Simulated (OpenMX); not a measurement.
MgSi:

```
Si Mg
1.0
     2.90839    0.00000    0.00000
     0.00000    2.90839    0.00000
     0.00000    0.00000    4.10343
Si Mg
1 1
Direct
  0.50000 0.50000 0.50000
  0.00000 0.00000 0.00000
```

The cell comes from a database or a generator and needn't be the stable form of this composition.

```yaml
Program: OpenMX 3.8.5
Task: single point
Functional: PBE
Potentials_or_basis: OpenMX 2013 PBE set, Si7.0-s2p2d1, Mg7.0-s3p2d1, grid cutoff 500 Ry
k_mesh: 9 × 9 × 7
Occupations: fermi-dirac, width 0.05 eV
Spin: no spin polarisation
```

On this cell: pressure 1.2 GPa; largest force under 0.003 eV/Å; band gap on the k mesh none (metal or under the smearing width).

The same run follows on a disturbed copy (atoms moved at random, drawn with an rms of 0.05 Å):

```
CELL_PARAMETERS angstrom
2.90839 0.00000 0.00000
0.00000 2.90839 0.00000
0.00000 0.00000 4.10343
ATOMIC_POSITIONS crystal
Si 0.50647 0.48044 0.48810
Mg 0.99561 0.00805 0.00308
```

Task: What does the disturbed cell give?

Result: The energy (extrapolated to zero smearing) moves by +6.9 meV/atom; pressure 1.4 GPa; largest force 0.293 eV/Å; band gap on the k mesh none (metal or under the smearing width).

Forces on the atoms (eV/Å):
```
Si  -0.053  0.132  0.256
Mg   0.042 -0.133 -0.245
```

Caveats: the basis of atomic orbitals isn't converged, which shifts pressures, moduli and gaps.

Cost: of two timed runs behind this (PBE single point; inputs of 2 atoms), the shorter needed 52 s of wall time and the longer 60 s, on one thread of Arm Neoverse V2. Launch command: `openmx MgSi.dat -nt 1 > MgSi.std`. The hosts were shared with other jobs, which can slow a run.
